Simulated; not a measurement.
# RuN2 (triplet): geometry optimisation

Where does this start of RuN2 (triplet) end when it is relaxed?

Program: an electronic-structure code, Gaussian basis. Level of theory: UKS PBE0/def2-TZVP. These are calculated values, not measurements.

### 1 Where the work starts

3 atoms, charge 0, spin multiplicity 3.

Atoms are counted from 1 here; the program's logs count them from 0.

Bond lengths: Ru1–N2 1.953 Å, Ru1–N3 1.953 Å, N2–N3 1.145 Å. Angles: N2–Ru1–N3 34.1°, Ru1–N2–N3 73.0°, Ru1–N3–N2 73.0°.

The start was built by rule and, where that kept it together, relaxed with GFN2-xTB. Sticks and bond lists go by distance. No spin-orbit coupling is included. Elements past krypton take def2 core potentials.

### 2 The run

in.yaml

```yaml
crystal:
  periodic: [false, false, false]
  atoms:
    - {symbol: Ru, position_ang: [-0.404831, -0.016108, -0.000663]}
    - {symbol: N, position_ang: [1.483354, -0.513930, 0.004470]}
    - {symbol: N, position_ang: [1.437837, 0.630164, 0.000315]}
basis:
  gaussian: {orbitals: def2-TZVP}
magnetization: {spin_polarized: true, initial_magnetization: 2}
hamiltonian: {xc: pbe0}
relax: {f_tol: 0.004, max_steps: 80}
```

Launch:

```
$ dft run in.yaml --threads 1 --pin off --events-out ev --progress --plain --max-ram 2176MiB
```

The program printed:

```text
Functional definition: PBE0
  name "PBE0"
  cite "Adamo & Barone, J. Chem. Phys. 110, 6158 (1999) doi:10.1063/1.478522"
  cite "Perdew, Burke & Ernzerhof, Phys. Rev. Lett. 77, 3865 (1996) doi:10.1103/PhysRevLett.77.3865"
  parent pbe
  parameter a = 0.25
  parameter kappa = 0.804
  parameter beta = 0.06672455060314922
  exchange = (1 - a)*pbe_x(kappa = kappa, mu = beta*pi^2/3) + a*exact_x
  correlation = pbe_c(beta = beta)
688 factors; their error is unknown
mean field evaluation 1: about -5553.5258 eV, gradient 3.1e1 eV
mean field evaluation 2: about -5545.8269 eV, gradient 5.4e1 eV
mean field evaluation 4: about -5557.1562 eV, gradient 4.9e0 eV
mean field evaluation 8: about -5557.3917 eV, gradient 6.8e-1 eV
mean field evaluation 16: about -5557.6321 eV, gradient 3.3e-2 eV
mean field evaluation 32: about -5557.6775 eV, gradient 3.6e-2 eV
mean field evaluation 64: about -5557.5421 eV, gradient 8.3e-1 eV
mean field -5557.67723592 eV, -204.2408712911 hartree, gradient 2.7e-9 eV, S^2 2.015093; 5 other end points of the search recorded, 0 dependent functions left out
the calculation of the forces begins
reference -5557.67726909 eV, -204.2408725102 hartree; 16, 14 occupied and 86, 88 virtual orbitals, 688 factors
relax step   1: F+E_penalty+E_count = -5557.67723592 eV  Δ(F+E_penalty+E_count) = +0.000e0 eV  max|allowed force component| = 1.944e0 eV/Å  Δτ_max = 0.0000 Å  (367 SCF iters, accepted)
these checks for a lower state are left out or cut short: starts, cluster_reference, orbital_swaps, neighbouring_geometries, increment
688 factors; their error is unknown
mean field -5557.74357300 eV, -204.2433091339 hartree, gradient 6.2e-6 eV, S^2 2.017731; 0 other end points of the search recorded, 0 dependent functions left out
the calculation of the forces begins
reference -5557.74360639 eV, -204.2433103610 hartree; 16, 14 occupied and 86, 88 virtual orbitals, 688 factors
relax step   2: F+E_penalty+E_count = -5557.74357300 eV  Δ(F+E_penalty+E_count) = -6.634e-2 eV  max|allowed force component| = 8.380e-1 eV/Å  Δτ_max = 0.0274 Å  (74 SCF iters, accepted)
these checks for a lower state are left out or cut short: starts, cluster_reference, orbital_swaps, neighbouring_geometries, increment
688 factors; their error is unknown
mean field -5557.76208911 eV, -204.2439895884 hartree, gradient 4.2e-6 eV, S^2 2.019235; 0 other end points of the search recorded, 0 dependent functions left out
the calculation of the forces begins
reference -5557.76212270 eV, -204.2439908228 hartree; 16, 14 occupied and 86, 88 virtual orbitals, 688 factors
relax step   3: F+E_penalty+E_count = -5557.76208911 eV  Δ(F+E_penalty+E_count) = -1.852e-2 eV  max|allowed force component| = 3.965e-1 eV/Å  Δτ_max = 0.0237 Å  (75 SCF iters, accepted)
these checks for a lower state are left out or cut short: starts, cluster_reference, orbital_swaps, neighbouring_geometries, increment
688 factors; their error is unknown
mean field evaluation 96: about -5557.7358 eV, gradient 1.3e0 eV
mean field -5557.76498034 eV, -204.2440958391 hartree, gradient 6.7e-6 eV, S^2 2.019368; 0 other end points of the search recorded, 0 dependent functions left out
the calculation of the forces begins
reference -5557.76501403 eV, -204.2440970772 hartree; 16, 14 occupied and 86, 88 virtual orbitals, 688 factors
relax step   4: F+E_penalty+E_count = -5557.76498034 eV  Δ(F+E_penalty+E_count) = -2.891e-3 eV  max|allowed force component| = 1.097e-2 eV/Å  Δτ_max = 0.0114 Å  (73 SCF iters, accepted)
these checks for a lower state are left out or cut short: starts, cluster_reference, orbital_swaps, neighbouring_geometries, increment
688 factors; their error is unknown
mean field -5557.76498094 eV, -204.2440958610 hartree, gradient 4.4e-6 eV, S^2 2.019381; 0 other end points of the search recorded, 0 dependent functions left out
the calculation of the forces begins
reference -5557.76501463 eV, -204.2440970991 hartree; 16, 14 occupied and 86, 88 virtual orbitals, 688 factors
relax step   5: F+E_penalty+E_count = -5557.76498094 eV  Δ(F+E_penalty+E_count) = -5.969e-7 eV  max|allowed force component| = 1.515e-4 eV/Å  Δτ_max = 0.0001 Å  (75 SCF iters, accepted)
688 factors; their error is unknown
mean field evaluation 128: about -5557.7650 eV, gradient 2.2e-5 eV
mean field evaluation 160: about -5557.7331 eV, gradient 4.9e-1 eV
mean field -5557.76498094 eV, -204.2440958610 hartree, gradient 4.5e-6 eV, S^2 2.019381; 5 other end points of the search recorded, 0 dependent functions left out
the calculation of the forces begins
reference -5557.76501463 eV, -204.2440970991 hartree; 16, 14 occupied and 86, 88 virtual orbitals, 688 factors
Total energy: -5557.76501463 eV, -204.2440970991 hartree
Atom 0 at    -0.467300    -0.018594    -0.000765 Å, force     0.000021     0.000001     0.000000 eV/Å
Atom 1 at     1.514681    -0.515012     0.004530 Å, force    -0.000017     0.000151    -0.000001 eV/Å
Atom 2 at     1.468979     0.633732     0.000358 Å, force    -0.000005    -0.000151     0.000001 eV/Å
Dipole moment:    -0.669676    -0.026646    -0.001097 e Å
```

Run time: 3 min. Hardware: 1 thread of Arm Neoverse N1, shared host; peak memory 0.27 GiB.

Step by step:

| step | energy from step 1 (eV) | largest force component (eV/Å) |
| --- | --- | --- |
| 1 | 0.0000 | 1.9445 |
| 2 | -0.0663 | 0.8380 |
| 3 | -0.0849 | 0.3965 |
| 4 | -0.0877 | 0.0110 |
| 5 | -0.0877 | 0.0002 |

Distances of close pairs at the start and the end, largest changes first:

| bond | before (Å) | after (Å) | change (Å) |
| --- | --- | --- | --- |
| Ru1–N2 | 1.953 | 2.043 | +0.090 |
| Ru1–N3 | 1.953 | 2.043 | +0.090 |
| N2–N3 | 1.145 | 1.150 | +0.005 |

Mulliken charges at the end point, from the report:

| atom | value (e) |
| --- | --- |
| Ru1 | 0.28 |
| N2 | -0.14 |
| N3 | -0.14 |

At the end: Bond lengths: Ru1–N2 2.043 Å, Ru1–N3 2.043 Å, N2–N3 1.150 Å. Angles: N2–Ru1–N3 32.7°, Ru1–N2–N3 73.7°, Ru1–N3–N2 73.7°.

### 3 Summary of results

| quantity | value |
| --- | --- |
| steps | 5 |
| energy gained | 0.088 eV |
| shift from the start (rms) | 0.044 Å |
| total energy | -5557.7650 eV |
| dipole moment | 3.22 D |
| ⟨S²⟩ | 2.019 |

**Reading.** The bonds of the start are those of the end. Ru1–N2 went from 1.953 to 2.043 Å. No vibrations were run, so this is a stationary point, not a proven minimum, and this spin need not be the ground state's.
